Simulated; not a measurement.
# C₄H₂Cl₂Zr: a spread of methods and bases, part 2 of 2

Gaussian basis; the settings change from run to run.

**7. wB97/cc-pVTZ-DK**

Set apart from the defaults: high accuracy.

in.yaml reads:

```yaml
crystal:
  periodic: [false, false, false]
  atoms:
    - {symbol: C, position_ang: [0.329329, -2.463204, 1.481048]}
    - {symbol: C, position_ang: [-0.137196, -1.444917, 1.007667]}
    - {symbol: Zr, position_ang: [-0.934164, 0.369245, 0.155213]}
    - {symbol: Cl, position_ang: [-2.777091, -0.151779, -1.159366]}
    - {symbol: Cl, position_ang: [-1.485468, 1.837281, 1.868935]}
    - {symbol: C, position_ang: [0.586811, 1.266678, -1.083440]}
    - {symbol: C, position_ang: [1.456117, 1.757415, -1.777793]}
    - {symbol: H, position_ang: [0.740966, -3.357198, 1.894783]}
    - {symbol: H, position_ang: [2.220685, 2.186491, -2.387037]}
basis:
  gaussian: {orbitals: cc-pVTZ-DK}
hamiltonian: {xc: {name: wB97}}
accuracy: high
```

Launch:

```
$ dft run in.yaml --threads 4 --pin off --events-out ev --progress --plain --max-ram 11315MiB
```

Output, cut to the lines that bear on the results:

```text
Functional definition: wB97
  name "wB97"
  cite "Chai & Head-Gordon, J. Chem. Phys. 128, 084106 (2008) doi:10.1063/1.2834918"
  cite "Becke, J. Chem. Phys. 107, 8554 (1997) doi:10.1063/1.475007"
[...]
  # The coefficients of nought are those of the uniform gas.
[...]
      + integral(e_c_pw_opposite_spin*poly(b97_u_opposite, 1, cos1, cos2, cos3, cos4))
4721 factors; integrals over basis functions are off by at most 5.0e-9 eV
1077 factors; integrals over basis functions are off by at most 1.9e-9 eV
[...]
mean field -127231.43926050 eV, -4675.6691522563 hartree, gradient 9.5e-8 eV, S^2 0.000000; 0 other end points of the search recorded, 0 dependent functions left out
reference -127231.43925867 eV, -4675.6691521890 hartree; 50, 50 occupied and 243, 243 virtual orbitals, 4721 factors
Total energy: -127231.43925867 eV, -4675.6691521890 hartree
Relativity: scalar
```

It took 1.8 min on 4 threads of Intel Xeon at 2.50GHz, shared host; peak memory 3.3 GiB.

**8. revPBE0/def2-mTZVPP**

Options: finite nuclei, D3(BJ) with three-body dispersion.

in.yaml: that of step 7 with these lines changed.

```diff
@@ -13,4 +13,4 @@
 basis:
-  gaussian: {orbitals: cc-pVTZ-DK}
-hamiltonian: {xc: {name: wB97}}
-accuracy: high
+  gaussian: {orbitals: def2-mTZVPP, nuclear_model: gaussian}
+hamiltonian: {xc: {name: revPBE0}, dispersion: d3bjatm}
+output: {forces: true}
```

Launched as before.

Output, cut to the lines that bear on the results:

```text
Functional definition: revPBE0
  name "revPBE0"
  cite "Zhang & Yang, Phys. Rev. Lett. 80, 890 (1998) doi:10.1103/PhysRevLett.80.890"
  cite "Adamo & Barone, J. Chem. Phys. 110, 6158 (1999) doi:10.1063/1.478522"
  cite "Perdew, Burke & Ernzerhof, Phys. Rev. Lett. 77, 3865 (1996) doi:10.1103/PhysRevLett.77.3865"
[...]
1669 factors; integrals over basis functions are off by at most 6.7e-4 eV
[...]
mean field -30503.33810422 eV, -1120.9769994250 hartree, gradient 1.8e-5 eV, S^2 0.000000; 0 other end points of the search recorded, 0 dependent functions left out
[...]
reference -30503.33816047 eV, -1120.9770014921 hartree; 36, 36 occupied and 137, 137 virtual orbitals, 1669 factors
Total energy: -30503.89449441 eV, -1120.9974463874 hartree
Atom 0 at     0.329329    -2.463204     1.481048 Å, force     0.122812    -0.263639     0.119000 eV/Å
Atom 1 at    -0.137196    -1.444917     1.007667 Å, force    -0.070375     0.152644    -0.069379 eV/Å
Atom 2 at    -0.934164     0.369245     0.155213 Å, force     0.157726    -0.062502    -0.026435 eV/Å
Atom 3 at    -2.777091    -0.151779    -1.159366 Å, force    -0.232662    -0.069642    -0.170593 eV/Å
Atom 4 at    -1.485468     1.837281     1.868935 Å, force    -0.065799     0.187762     0.220394 eV/Å
Atom 5 at     0.586811     1.266678    -1.083440 Å, force    -0.130298    -0.072888     0.103894 eV/Å
Atom 6 at     1.456117     1.757415    -1.777793 Å, force     0.225977     0.124884    -0.179293 eV/Å
Atom 7 at     0.740966    -3.357198     1.894783 Å, force    -0.003177     0.004248    -0.000435 eV/Å
Atom 8 at     2.220685     2.186491    -2.387037 Å, force    -0.004203    -0.000868     0.002848 eV/Å
Dipole moment:     0.392925    -0.155289    -0.065271 e Å
```

It took 9.5 s on 4 threads of Intel Xeon at 2.50GHz, shared host; peak memory 0.53 GiB.

Largest force 0.314 eV/Å, dipole 2.05 D.

**9. HF/x2c-TZVPPall**

Options: a grid of angular degree 47, high accuracy.

in.yaml: that of step 8 with these lines changed.

```diff
@@ -13,4 +13,5 @@
 basis:
-  gaussian: {orbitals: def2-mTZVPP, nuclear_model: gaussian}
-hamiltonian: {xc: {name: revPBE0}, dispersion: d3bjatm}
+  gaussian: {orbitals: x2c-TZVPPall, final_grid: {core_spheres: 20, valence_spheres: 16, degree: 47}}
+hamiltonian: {xc: {name: HF}}
+accuracy: high
 output: {forces: true}
```

Launched as before.

Output, cut to the lines that bear on the results:

```text
Functional definition: HF
  name "HF"
  cite "Fock, Z. Phys. 61, 126 (1930) doi:10.1007/BF01340294"
  parent pbe
[...]
4896 factors; integrals over basis functions are off by at most 1.8e-7 eV
[...]
mean field -127104.09356477 eV, -4670.9892842562 hartree, gradient 5.3e-8 eV, S^2 0.000000; 0 other end points of the search recorded, 0 dependent functions left out
[...]
reference -127104.09356477 eV, -4670.9892842562 hartree; 50, 50 occupied and 265, 265 virtual orbitals, 4896 factors
Total energy: -127104.09356477 eV, -4670.9892842562 hartree
Relativity: scalar
Atom 0 at     0.329329    -2.463204     1.481048 Å, force    -0.617594     1.358102    -0.637585 eV/Å
Atom 1 at    -0.137196    -1.444917     1.007667 Å, force     1.029160    -2.272545     1.062342 eV/Å
Atom 2 at    -0.934164     0.369245     0.155213 Å, force    -0.060712     0.023869     0.009952 eV/Å
Atom 3 at    -2.777091    -0.151779    -1.159366 Å, force    -0.484077    -0.131090    -0.337345 eV/Å
Atom 4 at    -1.485468     1.837281     1.868935 Å, force    -0.151058     0.382400     0.443264 eV/Å
Atom 5 at     0.586811     1.266678    -1.083440 Å, force     1.930817     1.104007    -1.550791 eV/Å
Atom 6 at     1.456117     1.757415    -1.777793 Å, force    -1.156759    -0.658993     0.927140 eV/Å
Atom 7 at     0.740966    -3.357198     1.894783 Å, force    -0.172935     0.367671    -0.167131 eV/Å
Atom 8 at     2.220685     2.186491    -2.387037 Å, force    -0.316843    -0.173419     0.250155 eV/Å
Dipole moment:     0.419022    -0.165616    -0.069640 e Å
```

Run time: 74 s. Hardware: 4 threads of Intel Xeon at 2.50GHz, shared host; peak memory 2.9 GiB.

Largest force 2.711 eV/Å, dipole 2.19 D.

**10. PBE0-DH/def2-SVPD**

Options: atoms shaken by 0.15 Å.

in.yaml reads:

```yaml
crystal:
  periodic: [false, false, false]
  atoms:
    - {symbol: C, position_ang: [0.314968, -2.385628, 1.491252]}
    - {symbol: C, position_ang: [-0.068370, -1.346041, 1.205415]}
    - {symbol: Zr, position_ang: [-1.177867, 0.657653, -0.050581]}
    - {symbol: Cl, position_ang: [-2.871722, -0.155467, -1.179300]}
    - {symbol: Cl, position_ang: [-1.454566, 1.843313, 1.847749]}
    - {symbol: C, position_ang: [0.749669, 1.649326, -1.111921]}
    - {symbol: C, position_ang: [1.489079, 2.144674, -1.787433]}
    - {symbol: H, position_ang: [0.538313, -3.157737, 2.115009]}
    - {symbol: H, position_ang: [2.309827, 2.361570, -2.496996]}
basis:
  gaussian: {orbitals: def2-SVPD}
hamiltonian: {xc: {name: PBE0-DH}}
output: {forces: true}
```

The command is unchanged.

Output, cut to the lines that bear on the results:

```text
Functional definition: PBE0-DH
  name "PBE0-DH"
  cite "Brémond & Adamo, J. Chem. Phys. 135, 024106 (2011) doi:10.1063/1.3604569"
  cite "Perdew, Burke & Ernzerhof, Phys. Rev. Lett. 77, 3865 (1996) doi:10.1103/PhysRevLett.77.3865"
[...]
1779 factors; integrals over basis functions are off by at most 7.7e-4 eV
[...]
mean field -30472.54494059 eV, -1119.8453715340 hartree, gradient 2.4e-6 eV, S^2 0.000000; 0 other end points of the search recorded, 0 dependent functions left out
14 core orbitals not correlated: weight in the atoms' cores, before any rotation towards them, 1.000 or more for the frozen orbitals, at most 0.000 for the correlated occupied ones
reference -30472.54497511 eV, -1119.8453728024 hartree; 22, 22 occupied and 148, 148 virtual orbitals, 1779 factors
second order -35.81390848 eV of doubles, -0.00000000 eV of singles
[...]
Total energy: -30477.02171367 eV, -1120.0098899100 hartree
Atom 0 at     0.314968    -2.385628     1.491252 Å, force     2.532439    -6.906890     2.358637 eV/Å
Atom 1 at    -0.068370    -1.346041     1.205415 Å, force    -4.925511    11.515038    -5.105664 eV/Å
Atom 2 at    -1.177867     0.657653    -0.050581 Å, force     6.577171    -1.042539     1.962016 eV/Å
Atom 3 at    -2.871722    -0.155467    -1.179300 Å, force    -2.260363    -0.842567    -1.503440 eV/Å
Atom 4 at    -1.454566     1.843313     1.847749 Å, force    -0.531153     0.620149     0.555239 eV/Å
Atom 5 at     0.749669     1.649326    -1.111921 Å, force   -12.447549    -7.146335     9.718838 eV/Å
Atom 6 at     1.489079     2.144674    -1.787433 Å, force    11.176596     5.945812    -9.902638 eV/Å
Atom 7 at     0.538313    -3.157737     2.115009 Å, force     0.886541    -2.379908     1.023077 eV/Å
Atom 8 at     2.309827     2.361570    -2.496996 Å, force    -1.008172     0.237241     0.893935 eV/Å
Dipole moment:    -0.425370     0.242409    -0.357075 e Å
```

Wall time 28 s (4 threads of Intel Xeon at 2.50GHz, shared host); peak memory 0.71 GiB.

Largest force 17.334 eV/Å, dipole 2.91 D.

**11. The runs in one table**

```tsv
level	charge	multiplicity	geometry	functions	energy (eV)	time
RPBE/def2-TZVPP	1	2	relaxed	292	-30499.453	2.8 min
SPW92/def2-TZVPD	0	1	relaxed, point charge	298	-30387.223	6 s
B97M-V/x2c-TZVPPall	-1	2	relaxed	315	-127201.323	2.3 min
wB97M-V/def2-TZVPP	0	1	relaxed	292	-30505.036	40 s
revPBE/cc-pVTZ-DK	0	1	scaled	293	-127214.347	11 s
wB97/cc-pVTZ-DK	0	1	relaxed	293	-127231.439	1.8 min
revPBE0/def2-mTZVPP	0	1	relaxed	173	-30503.894	9.5 s
HF/x2c-TZVPPall	0	1	relaxed	315	-127104.094	74 s
PBE0-DH/def2-SVPD	0	1	shaken	184	-30477.022	28 s
```

**12. Summary of results**

What follows sums up all 2 parts.

```
                                         quantity                     value
                                             runs                         9
                                         quickest     SPW92/def2-TZVPD, 6 s
                                          slowest  RPBE/def2-TZVPP, 2.8 min
spread of total energies, same state and geometry                96727.5 eV
                  dipole, same state and geometry            1.86 to 2.19 D
```

RPBE/def2-TZVPP took 28 times as long as SPW92/def2-TZVPD. The jobs differ in tasks and options as well as level. The totals spread over 96728 eV; they can't be compared across methods or bases. Some of these runs are scalar-relativistic and others not, which shifts the totals of all-electron atoms past neon by several eV an atom and more; core potentials, where a basis has them, take the core out of the total altogether. At the PBE0-D4/def2-TZVP geometry and in the same state, the sound runs without point charges leave forces up to 2.71 eV/Å (HF/x2c-TZVPPall), against 17.3 eV/Å where the atoms were moved. At that geometry and state the dipole changes by 18 % between the lowest and highest value.
